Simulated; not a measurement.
**Excited configurations of Cl⁺**

How tightly is the outer electron of Cl⁺ held in higher orbitals? Ground state, ion and excited configurations are run in turn.

Method: non-relativistic Kohn-Sham, PBE, spin-polarised, spherical densities, point nucleus; open shells are filled with parallel spins first. Code: a radial shooting solver on a logarithmic mesh, Libxc functionals.

## 1. What is computed

```
element       : chlorine (Z = 17)
charge        : +1
electrons     : 16
configuration : [Ne] 3s2 3p4
```

Outer shells as boxes (Hund's rule):

Cl⁺
```
[Ne] core
3s [↑↓]
3p [↑↓][↑ ][↑ ]
```

## 2. Ground configuration: [Ne] 3s2 3p4

Settings of this run:

```text
Z 17
configuration [Ne] 3s2 3p4
relativity non-relativistic
functional pbe,pbe
spin polarised
nucleus point
```

## 3. The ion: [Ne] 3s2 3p3

Settings of this run:

```text
Z 17
configuration [Ne] 3s2 3p3
relativity non-relativistic
functional pbe,pbe
spin polarised
nucleus point
```

## 4. Outer electron in 3d: [Ne] 3s2 3p3 3d1

Settings of this run:

```text
Z 17
configuration [Ne] 3s2 3p3 3d1
relativity non-relativistic
functional pbe,pbe
spin polarised
nucleus point
```

## 5. Outer electron in 4s: [Ne] 3s2 3p3 4s1

Settings of this run:

```text
Z 17
configuration [Ne] 3s2 3p3 4s1
relativity non-relativistic
functional pbe,pbe
spin polarised
nucleus point
```

## 6. Outer electron in 4d: [Ne] 3s2 3p3 4d1

Settings of this run:

```text
Z 17
configuration [Ne] 3s2 3p3 4d1
relativity non-relativistic
functional pbe,pbe
spin polarised
nucleus point
```

## 7. Outer electron in 4f: [Ne] 3s2 3p3 4f1

Settings of this run:

```text
Z 17
configuration [Ne] 3s2 3p3 4f1
relativity non-relativistic
functional pbe,pbe
spin polarised
nucleus point
```

## 8. Outer electron in 5d: [Ne] 3s2 3p3 5d1

Settings of this run:

```text
Z 17
configuration [Ne] 3s2 3p3 5d1
relativity non-relativistic
functional pbe,pbe
spin polarised
nucleus point
```

## 9. Outer electron in 6p: [Ne] 3s2 3p3 6p1

Settings of this run:

```text
Z 17
configuration [Ne] 3s2 3p3 6p1
relativity non-relativistic
functional pbe,pbe
spin polarised
nucleus point
```

## 10. Outer electron in 6d: [Ne] 3s2 3p3 6d1

Settings of this run:

```text
Z 17
configuration [Ne] 3s2 3p3 6d1
relativity non-relativistic
functional pbe,pbe
spin polarised
nucleus point
```

## 11. Outer electron in 6f: [Ne] 3s2 3p3 6f1

Settings of this run:

```text
Z 17
configuration [Ne] 3s2 3p3 6f1
relativity non-relativistic
functional pbe,pbe
spin polarised
nucleus point
```

## 12. Outer electron in 7p: [Ne] 3s2 3p3 7p1

Settings of this run:

```text
Z 17
configuration [Ne] 3s2 3p3 7p1
relativity non-relativistic
functional pbe,pbe
spin polarised
nucleus point
```

What does the calculation give? Wanted: for each run, outer orbital; excitation; binding; n*; quantum defect; <r>.

**Answer**, as computed:

| outer orbital | excitation (eV) | binding (eV) | n* | quantum defect | <r> (bohr) |
| --- | --- | --- | --- | --- | --- |
| 3d | 13.161 | 10.481 | 2.279 | 0.721 | 2.619 |
| 4s | 13.077 | 10.566 | 2.270 | 1.730 | 4.083 |
| 4d | 18.526 | 5.116 | 3.262 | 0.738 | 6.899 |
| 4f | 20.016 | 3.627 | 3.874 | 0.126 | 8.468 |
| 5d | 20.492 | 3.151 | 4.156 | 0.844 | 12.26 |
| 6p | 20.842 | 2.801 | 4.408 | 1.592 | 15.02 |
| 6d | 21.498 | 2.144 | 5.038 | 0.962 | 18.86 |
| 6f | 21.876 | 1.767 | 5.550 | 0.450 | 21.65 |
| 7p | 21.714 | 1.928 | 5.313 | 1.687 | 22.13 |

**Reading.** Binding is E(ion) − E, and n* = 2/√(2·binding) in atomic units. The Δ-SCF energy to the ion that was run is 23.642 eV (NIST's first ionisation energy, to the ion's ground state: 23.814 eV, measured). Mean quantum defects: d 0.82, s 1.73, f 0.29, p 1.64. They fall with l, since high-l orbitals stay out of the core. Self-interaction in the functional shifts them, so they are the method's values and not measured ones. Open shells are spherical and high-spin; term and fine-structure splittings are not resolved.

**Sources of the measured values.**

From NIST: ionisation energy of Cl⁺ 23.8136 eV.

Time and hardware: 11 timed runs behind this took 0.08 to 0.16 s of wall time each (median 0.12 s), on one thread (processor not recorded).
